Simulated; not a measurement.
**Sc4Al: further runs on a relaxed guess**

The task, for Sc4Al: compute bands, density of states and charges, tighten the relaxation, test it by its phonons and see how the gap depends on the functional.

Computed with an electronic-structure code (DFT PBE, scalar-relativistic, plane waves, PAW, unless a step names another level, unless a step's input says otherwise).

### Step 1. Starting point

It takes space group I4/m (No. 87, tetragonal). The conventional cell has a = 7.069 Å, b = 7.069 Å, c = 4.473 Å, α = 90.00°, β = 90.00°, γ = 90.00°. Sc (site symmetry m) is surrounded by 9 Sc at 3.09 to 3.21 Å and 3 Al at 3.11 to 3.18 Å. Al (site symmetry 4/m) is surrounded by 12 Sc at 3.11 to 3.18 Å.

Coordinates:

```
CELL_PARAMETERS angstrom
-3.53455 3.53455 2.23650
3.53455 -3.53455 2.23650
3.53455 3.53455 -2.23650
ATOMIC_POSITIONS crystal
Sc 0.19914 0.39155 0.59070
Sc 0.60845 0.19914 0.80759
Sc 0.39155 0.80086 0.19241
Sc 0.80086 0.60845 0.40930
Al 0.00000 0.00000 0.00000
```

The cell was relaxed beforehand at this level, from a generated guess; it is a trial structure. At a tolerance of 0.05 Å it has space group I4/m (No. 87); it has 22.35 Å³/atom, an uncorrected energy of -0.13 eV/atom over the elements.

### Step 2. Bands, states and charges

The input, input.yaml:

```yaml
crystal:
  lattice:
    - [-3.5345512958, 3.5345512958, 2.2365015554]
    - [3.5345512958, -3.5345512958, 2.2365015554]
    - [3.5345512958, 3.5345512958, -2.2365015554]
  atoms:
    - { symbol: Sc, position: [0.1991412316, 0.3915541441, 0.5906953757] }
    - { symbol: Sc, position: [0.6084458559, 0.1991412316, 0.8075870876] }
    - { symbol: Sc, position: [0.3915541441, 0.8008587684, 0.1924129124] }
    - { symbol: Sc, position: [0.8008587684, 0.6084458559, 0.4093046243] }
    - { symbol: Al, position: [0.0, 0.0, 0.0] }
basis:
  ecutwfc: 420
kpoints:
  mp_grid: { grid: [10, 10, 10] }
  band_path:
    path:
      - [[0.0, 0.0, 0.0], [-0.5, 0.5, 0.0], [-0.5, 0.5, 0.5], [0.0, 0.0, 0.0], [-0.35009441, -0.35009441, 0.35009441]]
      - [[-0.64990559, 0.35009441, 0.64990559], [-0.5, 0.5, 0.5]]
      - [[-0.5, 0.5, 0.0], [-0.75, 0.25, 0.25], [-0.5, 0.0, 0.5], [0.0, 0.0, 0.0]]
    npoints: 14
hamiltonian:
  xc: pbe
scf:
  occupations: { method: gaussian, width: 0.1 }
  n_extra_bands: 12
output:
  forces: true
  stress: true
  eigenvalues: true
  populations: true
  dos: { projected: true, de: 0.02, nscf_kmesh: { grid: [12, 12, 12] } }
  bader: true
  write_density: true
  write_potential: true
  elf: true
  volumetric_format: npy
```

Run with:

```
dft run input.yaml --threads 1 --pin off --max-ram 2560MiB --backend cpu --events-out ev --progress --plain --runs-dir out
```

Output:

```text
Warning: RAYON_NUM_THREADS=1 ignored (pool sized by the plan → 1); use --threads N
scf.n_extra_bands = 12 over 24 filled bands (N_el = 47.0): the run solves 36 bands
Engine: dft, x86_64-unknown-linux-gnu
Pseudopotentials: kind: paw
Pseudopotential: Sc, paw, valence charge 11, recommended cutoff 420 eV (normal), Sc.paw
Pseudopotential: Al, paw, valence charge 3, recommended cutoff 420 eV (normal), Al.paw
Functional definition: PBE
  parameter kappa = 0.804
  parameter beta = 0.06672455060314922
  exchange = pbe_x(kappa = kappa, mu = beta*pi^2/3)
  correlation = pbe_c(beta = beta)
Crystal: 5 atoms, lattice volume = 111.763 Å³
Basis set: ecut = 420 eV, 2163 PW (Γ), exchange–correlation on 80×80×80 points (8 copies of the dense FFT grid, shifted against one another)
Bands: 36, of which v1, the nominal top of the filled ones, is band 24 counted from 1 (23 counted from 0)
Symmetry: 8 space group operations
Space group: I4/m (ITA 87), of the structure as read, at distance tolerance 4.8e-5 Å
k-points: 144 of 1000
Non-local potential: Sc, projectors of the file, l = 0: 3, l = 1: 2, l = 2: 3, l = 3: 1
Non-local potential: Al, projectors of the file, l = 0: 2, l = 1: 2, l = 2: 1
PAW form: soft (Blöchl's): semilocal exchange-correlation on the pseudo side does not see the compensation charge
PAW one-centre angular grid: Sc, 590 points (default); XC on 64 Gauss nodes
PAW one-centre angular grid: Al, 110 points (default); XC on 64 Gauss nodes
Initial density: superposition of atomic densities (neutral atoms: chi_scale 0, normalization atom), corrected by the library's trained network
Initial wavefunctions: pseudopotential atomic-orbital guess
Functional: x = pbe(κ = 0.804, μ = 0.2195149727645171), c = pbe(β = 0.06672455060314922)
SCF iter   1: F=—  HF=-9081.437955 eV  |F-HF|=—  |Δ(HF+E_count)|=         —  Δρ=3.09e-3  dr2=1.30e-2  ethr=1.77e-3  ⟨swp⟩=4.9  Hψ=21373  notcnv=0
preconditioner: auto → Kerker (q_TF=auto, 2.362 Å⁻¹)  [metal: Δε(μ)=0.007 eV  Ē_g=3.659 eV  σ=0.100 eV  W_gap=0.04  n_scr=16 (ndim 8)  ℏωp=13.6 eV  f_vac=0.000  D(μ)=8.01/eV (n_scr^D=90)]
SCF iter   2: F=—  HF=-9081.435113 eV  |F-HF|=—  |Δ(HF+E_count)|=   2.84e-3  Δρ=1.65e-3  dr2=4.74e-3  ethr=2.77e-5  ⟨swp⟩=1.0  Hψ=6337  notcnv=0
SCF iter   3: F=—  HF=-9081.434264 eV  |F-HF|=—  |Δ(HF+E_count)|=   8.49e-4  Δρ=2.70e-4  dr2=1.70e-4  ethr=1.01e-5  ⟨swp⟩=2.0  Hψ=5468  notcnv=0
SCF iter   4: F=—  HF=-9081.434226 eV  |F-HF|=—  |Δ(HF+E_count)|=   3.84e-5  Δρ=5.67e-5  dr2=5.38e-6  ethr=3.61e-7  ⟨swp⟩=2.0  Hψ=5428  notcnv=0
SCF iter   5: F=—  HF=-9081.434207 eV  |F-HF|=—  |Δ(HF+E_count)|=   1.87e-5  Δρ=1.53e-5  dr2=2.86e-7  ethr=1.14e-8  ⟨swp⟩=2.0  Hψ=5512  notcnv=0
SCF iter   6: F=-9081.434207 eV  HF=-9081.434207 eV  |F-HF|=8.69e-9  |Δ(HF+E_count)|=   4.15e-8  Δρ=3.84e-6  dr2=2.15e-8  ethr=2.13e-10  ⟨swp⟩=9.9  Hψ=28051  notcnv=0
SCF 1 converged in 6 iterations: F = -9081.434207 eV  dr2 = 2.15e-8
NSCF: frozen V_eff on 115 k-points
NSCF: frozen V_eff on 242 k-points
SCF converged after 6 iterations
Free energy (F): -9081.434207 eV
Harris-Foulkes:  -9081.434207 eV  (|F-HF|=8.69e-9)
Internal energy: -9081.393815 eV  (E = F + TS)
E sigma→0 (E₀):  -9081.414011 eV
Entropy (-TS):   -0.040392 eV (-8.078 meV/atom)
Fermi energy:    9.293626 eV
--- Per-component energies (eV) ---
  E_band       = -653.847163
  E_kinetic    = 1066.230846
  E_local      = -3557.464711  (includes V_loc(G=0)·N_el)
  E_nonlocal   = 344.557744
  E_hartree    = 1253.436704
  E_xc         = -456.569408
  E_vxc        = -544.957688  (∫ρ·V_xc dr)
  E_paw        = -4290.067037  (= ΣΔE_a)
  E_vpaw       = -469.084371  (= ΣTr[D̂ρ^β])
  E_aug_tail   = 0.000038  (compensation charges beyond the density's cutoff)
  E_ewald      = -3441.517990
  E_smearing   = -0.040392  (= −TS)
  E_closure    = 0.000000  (closes the sum)
  Σ components = -9081.434207   (vs F -9081.434207, Δ=0.00e0)
--- Forces (eV/Å), atoms counted from 1 ---
  atom   1  Sc     0.00084800     0.00139296    -0.00000000
  atom   2  Sc     0.00139296    -0.00084800     0.00000000
  atom   3  Sc    -0.00139296     0.00084800     0.00000000
  atom   4  Sc    -0.00084800    -0.00139296    -0.00000000
  atom   5  Al     0.00000000     0.00000000     0.00000000
  max |Σ_I F_I| component: 1.04e-17 eV/Å
--- Stress (GPa, compression-positive) ---
       -0.004009       0.000000       0.000000
       -0.000000      -0.004009       0.000000
        0.000000       0.000000       0.015046
  P = ⅓ Tr σ = 0.0023 GPa (0.023 kbar)
--- Band table (eV; the first three rows and the last of 144) ---
  k-point 0: bands = ["-40.0178", "-39.9381", "-39.9263", "-39.9263", "-18.7966", "-18.7262", "-18.6984", "-18.6984", "-18.6649", "-18.6649", "-18.6468", "-18.5689", "-18.4998", "-18.4427", "-18.4126", "-18.4126", "2.8066", "7.6677", "7.6677", "7.7288", "8.3290", "8.8962", "9.2499", "9.2499", "9.3471", "9.8842", "9.8842", "10.3677", "10.5264", "11.7069", "11.7069", "12.0913", "12.0913", "12.2898", "12.3963", "12.5579"]
  k-point 1: bands = ["-40.0162", "-39.9408", "-39.9262", "-39.9254", "-18.7936", "-18.7333", "-18.7126", "-18.6985", "-18.6680", "-18.6531", "-18.6300", "-18.5646", "-18.5015", "-18.4450", "-18.4206", "-18.4121", "2.8672", "7.1718", "7.6778", "8.1108", "8.3600", "8.7223", "9.2795", "9.3061", "9.3816", "9.8751", "9.9544", "10.3654", "10.5692", "11.6346", "11.7045", "11.9957", "12.0602", "12.2701", "12.4596", "12.5981"]
  k-point 2: bands = ["-40.0115", "-39.9472", "-39.9259", "-39.9239", "-18.7906", "-18.7390", "-18.7353", "-18.6989", "-18.6726", "-18.6299", "-18.6000", "-18.5549", "-18.5065", "-18.4517", "-18.4430", "-18.4110", "3.0431", "6.5904", "7.7056", "8.2536", "8.4484", "8.5868", "9.2234", "9.3839", "9.4723", "9.8558", "10.1040", "10.3852", "10.6926", "11.4653", "11.6997", "11.8922", "11.9627", "12.1543", "12.6082", "12.6835"]
  k-point 143: bands = ["-39.9657", "-39.9657", "-39.9526", "-39.9249", "-18.8407", "-18.7234", "-18.6978", "-18.6828", "-18.6828", "-18.5824", "-18.5308", "-18.5308", "-18.5013", "-18.5013", "-18.4943", "-18.4688", "4.3760", "6.2792", "6.2792", "7.2448", "7.9998", "8.9794", "9.0194", "9.3550", "10.1355", "10.1355", "10.3835", "10.3835", "10.3851", "10.8239", "11.5328", "12.0672", "12.0672", "12.2777", "12.3852", "12.5003"]
--- Löwdin populations: 5 sites ---
  site symbol       q [e]
     0     Sc     10.6746
     1     Sc     10.6746
     2     Sc     10.6746
     3     Sc     10.6746
     4     Al      3.9504
  spilling = 0.007470 (of n_electrons = 47.000000)
--- Bader charges: 5 sites ---
  site symbol  charge [e]  shift [e] shared [e]
     0     Sc      0.5363     0.0000     0.4963
     1     Sc      0.5363     0.0000     0.4963
     2     Sc      0.5363     0.0000     0.4964
     3     Sc      0.5363     0.0000     0.4964
     4     Al     -1.9854     0.0000    -1.9854
  maxima off the nuclei: 2, with 0.1597 electrons
  on the straight line to a nucleus their density falls by 2.9e-3 of itself; PAW files or a low cutoff
  can make one that falls by little (a run on other files and one at a higher cutoff tell): if they did, read the shared
  charge, to which what the maxima have on the atom's side is counted
  estimated error of the sums over rays = 7.8e-4 e
```

Wall time 55 s (1 thread of AMD EPYC 9R45 (Zen 5), shared host); peak memory 0.91 GiB.

By site:

| atom | Löwdin electrons |
| --- | --- |
| Sc1 | 10.67 |
| Sc2 | 10.67 |
| Sc3 | 10.67 |
| Sc4 | 10.67 |
| Al5 | 3.95 |

The Löwdin counts miss 0.35 of the 47 electrons, which the atomic orbitals do not span, so they are no charges.

bands.tsv at the labelled points (eV, zero at the Fermi level; the bands nearest the Fermi level):

| point | band 20 | band 21 | band 22 | band 23 | band 24 | band 25 | band 26 | band 27 |
| --- | --- | --- | --- | --- | --- | --- | --- | --- |
| Γ | -1.56 | -0.96 | -0.40 | -0.04 | -0.04 | 0.05 | 0.59 | 0.59 |
| X | -1.37 | -0.48 | -0.45 | -0.36 | -0.18 | 0.48 | 0.61 | 0.93 |
| M | -2.05 | -1.29 | -0.31 | -0.27 | 0.06 | 0.84 | 0.84 | 1.09 |
| Γ | -1.56 | -0.96 | -0.40 | -0.04 | -0.04 | 0.05 | 0.59 | 0.59 |
| Z | -2.37 | -1.67 | -0.36 | -0.04 | 0.14 | 0.14 | 0.53 | 0.91 |
| Z0 | -2.37 | -1.67 | -0.36 | -0.04 | 0.14 | 0.14 | 0.53 | 0.91 |
| M | -2.05 | -1.29 | -0.31 | -0.27 | 0.06 | 0.84 | 0.84 | 1.09 |
| X | -1.37 | -0.48 | -0.45 | -0.36 | -0.18 | 0.48 | 0.61 | 0.93 |
| P | -2.31 | -0.53 | -0.44 | -0.44 | 0.24 | 0.56 | 0.56 | 0.69 |
| N | -1.70 | -1.03 | -0.57 | -0.16 | 0.11 | 0.34 | 0.44 | 0.96 |
| Γ | -1.56 | -0.96 | -0.40 | -0.04 | -0.04 | 0.05 | 0.59 | 0.59 |

Counts of states by energy window (eV from the Fermi level), total and by projection:

```
from  to  total  Sc 4s  Sc 3d  Al 3p
  -6  -5   1.22   0.50   0.11   0.03
  -5  -4   0.60   0.11   0.12   0.01
  -4  -3   1.05   0.47   0.16   0.31
  -3  -2   2.05   0.60   0.60   0.66
  -2  -1   3.54   0.66   1.82   0.93
  -1   0   6.47   0.46   4.97   0.71
   0   1   6.64   0.18   5.61   0.33
   1   2   6.24   0.17   5.53   0.17
```

The solved bands begin to run out at 3.0 eV, so nothing above is shown.

A further 32 or so states lie below the table's range.

Axes a, b and c in the maps are those of this run's conventional cell (a, b, c = 7.069, 7.069, 4.473 Å).

Density in a lattice plane of the grid's cell (edges 7.07 and 7.07 Å, at 0.000 of the third edge), which holds Sc and Al.

Ten even steps from '0' (0.06 e/Å³) to '9' (7.35 e/Å³):
```
000000000000000000000000
000000001221000000000000
000000015874100000000000
000000027996100000000000
000000015874100000000000
000000001221000000232100
000000000000000002688400
000000000000000003899510
000000000000000001576300
000011100000000000111000
000367510000000000000000
001599830000000000000000
000488620000000000000000
000123200000012210000000
000000000000147851000000
000000000000169972000000
000000000000147851000000
000000000000012210000000
000000000000000000000000
000000000000000000000000
```
Columns run along the first of these edges and rows up along the second, over one cell in 24 and 20 even steps from the bottom left corner. Atoms in the plane (fractional): Sc at (0.39, 0.80), Sc at (0.20, 0.39), Sc at (0.80, 0.61), Sc at (0.61, 0.20), Al at (0.00, 0.00).

ELF in the same plane.

Ten even steps from '0' (0.06) to '9' (0.74):
```
003786200010135677789830
357873026885115898888975
899861179679513798666788
888751188118812674212357
678751179779612421111003
368984126885102104899610
168986310100011028856940
256544321101231029703960
242111001234542017988940
310378610135553101687301
204988971024543210011124
206930792013210112344565
104965882011000101368986
301699840120158862148986
630011112421697797115787
875321247621881188115788
888766689731597697116899
357988889851158862037875
003898777653101000268730
410798632123332123689701
```
Columns run along the first of these edges and rows up along the second, over one cell in 24 and 20 even steps from the bottom left corner. Atoms in the plane (fractional): Sc at (0.39, 0.80), Sc at (0.20, 0.39), Sc at (0.80, 0.61), Sc at (0.61, 0.20), Al at (0.00, 0.00).

Both are smooth fields of the valence electrons: close to the nuclei they are not physical.

The highest ELF values outside the cores: 0.73 between the atoms, 1.9 Å from Sc; 0.73 beside Al, off the lines to its neighbours, 1.2 Å from Al.

### Step 3. A run with other settings

The input, input.yaml:

```yaml
crystal:
  lattice:
    - [-3.5345512958, 3.5345512958, 2.2365015554]
    - [3.5345512958, -3.5345512958, 2.2365015554]
    - [3.5345512958, 3.5345512958, -2.2365015554]
  atoms:
    - { symbol: Sc, position: [0.1991412316, 0.3915541441, 0.5906953757] }
    - { symbol: Sc, position: [0.6084458559, 0.1991412316, 0.8075870876] }
    - { symbol: Sc, position: [0.3915541441, 0.8008587684, 0.1924129124] }
    - { symbol: Sc, position: [0.8008587684, 0.6084458559, 0.4093046243] }
    - { symbol: Al, position: [0.0, 0.0, 0.0] }
basis:
  ecutwfc: 420
kpoints:
  mp_gri: { grid: [10, 10, 10] }
hamiltonian:
  xc: pbe
scf:
  occupations: { method: gaussian, width: 0.1 }
  max_iter: 60
output:
  forces: true
  eigenvalues: true
  stress: true
```

Run with:

```
dft run input.yaml --threads 1 --pin off --max-ram 2560MiB --backend cpu --events-out ev --progress --plain --runs-dir out
```

Output:

```text
Error: YAML parse error: error: line 15 column 3: unknown field `mp_gri`, expected one of mp_grid, list, band_path, initial_grid, further_shifts
  --> <input>:15:3
   |
13 |   ecutwfc: 420
14 | kpoints:
15 |   mp_gri: { grid: [10, 10, 10] }
   |   ^ unknown field `mp_gri`, expected one of mp_grid, list, band_path, initial_grid, further_shifts
16 | hamiltonian:
17 |   xc: pbe
   |
```

It took 0.02 s on 1 thread of AMD EPYC 9R45 (Zen 5), shared host; peak memory 0.03 GiB.

### Step 4. Why it ended so

The program refused the input before any cycle. Its message: «line 15 column 3: unknown field `mp_gri`, expected one of mp_grid, list, band_path, initial_grid, further_shifts»

In the input, kpoints.mp_gri.grid is [10, 10, 10]; kpoints.mp_grid.grid is missing. A key is misspelt, and the program accepts no key that it doesn't know.

What to do: correct the name of the key.

[end of part 1 of 3]
